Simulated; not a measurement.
# K2NaH6N3: the cost of one run

Program: an electronic-structure code. Level of theory: DFT, PBE, plane-wave PAW, default files, scalar-relativistic, as far as a step names no other. These are calculated values, not measurements.

## Step 1: The starting structure

Symmetry: P4_2/m, No. 84, tetragonal system. The conventional cell has a = 7.004 Å, b = 7.004 Å, c = 12.362 Å, α = 90.00°, β = 90.00°, γ = 90.00°. K (site symmetry 2) is surrounded by 8 H at 2.80 to 3.05 Å and 6 N at 2.86 to 3.11 Å. Around K (site symmetry -4) lie 4 N at 2.90 Å. K (site symmetry 2/m) is surrounded by 12 H at 2.81 to 3.05 Å and 6 N at 3.06 to 3.07 Å. Na (site symmetry m) has 4 N at 2.34 to 2.54 Å and 4 H at 2.54 to 2.56 Å as nearest neighbours. H (site symmetry 1) is surrounded by 1 N at 0.95 Å. H (site symmetry 1) is surrounded by 1 N at 0.82 Å. H (site symmetry 1) has 1 N at 0.88 Å as nearest neighbours. Only part of the 9 independent sites is listed.

Structure file:

```cif
data_structure
_symmetry_space_group_name_H-M 'P 1'
_symmetry_Int_Tables_number 1
_cell_length_a 7.0044
_cell_length_b 7.0044
_cell_length_c 12.3617
_cell_angle_alpha 90.000
_cell_angle_beta 90.000
_cell_angle_gamma 90.000
_cell_volume 606.49
loop_
_atom_site_label
_atom_site_type_symbol
_atom_site_fract_x
_atom_site_fract_y
_atom_site_fract_z
_atom_site_occupancy
K1 K 0.00000 0.50000 0.15207 1
K2 K 0.50000 0.00000 0.65207 1
K3 K 0.00000 0.50000 0.84793 1
K4 K 0.50000 0.00000 0.34793 1
K5 K 0.50000 0.50000 0.25000 1
K6 K 0.50000 0.50000 0.75000 1
K7 K 0.00000 0.00000 0.00000 1
K8 K 0.00000 0.00000 0.50000 1
Na1 Na 0.36440 0.32953 0.00000 1
Na2 Na 0.67047 0.36440 0.50000 1
Na3 Na 0.63560 0.67047 0.00000 1
Na4 Na 0.32953 0.63560 0.50000 1
H1 H 0.17000 0.14900 0.21100 1
H2 H 0.85100 0.17000 0.71100 1
H3 H 0.83000 0.85100 0.21100 1
H4 H 0.14900 0.83000 0.71100 1
H5 H 0.83000 0.85100 0.78900 1
H6 H 0.14900 0.83000 0.28900 1
H7 H 0.17000 0.14900 0.78900 1
H8 H 0.85100 0.17000 0.28900 1
H9 H 0.32000 0.09000 0.15200 1
H10 H 0.91000 0.32000 0.65200 1
H11 H 0.68000 0.91000 0.15200 1
H12 H 0.09000 0.68000 0.65200 1
H13 H 0.68000 0.91000 0.84800 1
H14 H 0.09000 0.68000 0.34800 1
H15 H 0.32000 0.09000 0.84800 1
H16 H 0.91000 0.32000 0.34800 1
H17 H 0.71100 0.26100 0.05390 1
H18 H 0.73900 0.71100 0.55390 1
H19 H 0.28900 0.73900 0.05390 1
H20 H 0.26100 0.28900 0.55390 1
H21 H 0.28900 0.73900 0.94610 1
H22 H 0.26100 0.28900 0.44610 1
H23 H 0.71100 0.26100 0.94610 1
H24 H 0.73900 0.71100 0.44610 1
N1 N 0.26730 0.19280 0.16351 1
N2 N 0.80720 0.26730 0.66351 1
N3 N 0.73270 0.80720 0.16351 1
N4 N 0.19280 0.73270 0.66351 1
N5 N 0.73270 0.80720 0.83649 1
N6 N 0.19280 0.73270 0.33649 1
N7 N 0.26730 0.19280 0.83649 1
N8 N 0.80720 0.26730 0.33649 1
N9 N 0.72650 0.34110 0.00000 1
N10 N 0.65890 0.72650 0.50000 1
N11 N 0.27350 0.65890 0.00000 1
N12 N 0.34110 0.27350 0.50000 1
```

## Step 2: Single point at the given positions

input.yaml reads:

```yaml
crystal:
  lattice:
    - [7.0044, 0.0, 0.0]
    - [0.0, 7.0044, 0.0]
    - [0.0, 0.0, 12.3617]
  atoms:
    - { symbol: K, position: [0.0, 0.5, 0.15207] }
    - { symbol: K, position: [0.5, 0.0, 0.65207] }
    - { symbol: K, position: [0.0, 0.5, 0.84793] }
    - { symbol: K, position: [0.5, 0.0, 0.34793] }
    - { symbol: K, position: [0.5, 0.5, 0.25] }
    - { symbol: K, position: [0.5, 0.5, 0.75] }
    - { symbol: K, position: [0.0, 0.0, 0.0] }
    - { symbol: K, position: [0.0, 0.0, 0.5] }
    - { symbol: Na, position: [0.3644, 0.32953, 0.0] }
    - { symbol: Na, position: [0.67047, 0.3644, 0.5] }
    - { symbol: Na, position: [0.6356, 0.67047, 0.0] }
    - { symbol: Na, position: [0.32953, 0.6356, 0.5] }
    - { symbol: H, position: [0.17, 0.149, 0.211] }
    - { symbol: H, position: [0.851, 0.17, 0.711] }
    - { symbol: H, position: [0.83, 0.851, 0.211] }
    - { symbol: H, position: [0.149, 0.83, 0.711] }
    - { symbol: H, position: [0.83, 0.851, 0.789] }
    - { symbol: H, position: [0.149, 0.83, 0.289] }
    - { symbol: H, position: [0.17, 0.149, 0.789] }
    - { symbol: H, position: [0.851, 0.17, 0.289] }
    - { symbol: H, position: [0.32, 0.09, 0.152] }
    - { symbol: H, position: [0.91, 0.32, 0.652] }
    - { symbol: H, position: [0.68, 0.91, 0.152] }
    - { symbol: H, position: [0.09, 0.68, 0.652] }
    - { symbol: H, position: [0.68, 0.91, 0.848] }
    - { symbol: H, position: [0.09, 0.68, 0.348] }
    - { symbol: H, position: [0.32, 0.09, 0.848] }
    - { symbol: H, position: [0.91, 0.32, 0.348] }
    - { symbol: H, position: [0.711, 0.261, 0.0539] }
    - { symbol: H, position: [0.739, 0.711, 0.5539] }
    - { symbol: H, position: [0.289, 0.739, 0.0539] }
    - { symbol: H, position: [0.261, 0.289, 0.5539] }
    - { symbol: H, position: [0.289, 0.739, 0.9461] }
    - { symbol: H, position: [0.261, 0.289, 0.4461] }
    - { symbol: H, position: [0.711, 0.261, 0.9461] }
    - { symbol: H, position: [0.739, 0.711, 0.4461] }
    - { symbol: "N", position: [0.2673, 0.1928, 0.16351] }
    - { symbol: "N", position: [0.8072, 0.2673, 0.66351] }
    - { symbol: "N", position: [0.7327, 0.8072, 0.16351] }
    - { symbol: "N", position: [0.1928, 0.7327, 0.66351] }
    - { symbol: "N", position: [0.7327, 0.8072, 0.83649] }
    - { symbol: "N", position: [0.1928, 0.7327, 0.33649] }
    - { symbol: "N", position: [0.2673, 0.1928, 0.83649] }
    - { symbol: "N", position: [0.8072, 0.2673, 0.33649] }
    - { symbol: "N", position: [0.7265, 0.3411, 0.0] }
    - { symbol: "N", position: [0.6589, 0.7265, 0.5] }
    - { symbol: "N", position: [0.2735, 0.6589, 0.0] }
    - { symbol: "N", position: [0.3411, 0.2735, 0.5] }
kpoints:
  mp_grid: { grid: [4, 4, 2] }
scf:
  occupations: { method: fermi_dirac, width: 0.02 }
hamiltonian:
  xc: pbe
  pseudopotentials: { kind: paw }
output:
  forces: true
  stress: true
  populations: true
  efg:
    quadrupole_moments_barn: { K: 0.0603, Na: 0.104, H: 0.00285783, "N": 0.02044 }
    contact_densities: true
  write_density: true
  write_potential: true
  elf: true
  volumetric_format: npy
```

Started as:

```sh
$ dft run input.yaml --threads 1 --pin off --max-ram 3072MiB --backend cpu --events-out ev --progress --plain --runs-dir out
```

What time and memory should one allow on 1 thread of an x86-64 CPU, shared host?

About 1.9 min, with a peak of 1.4 GiB.
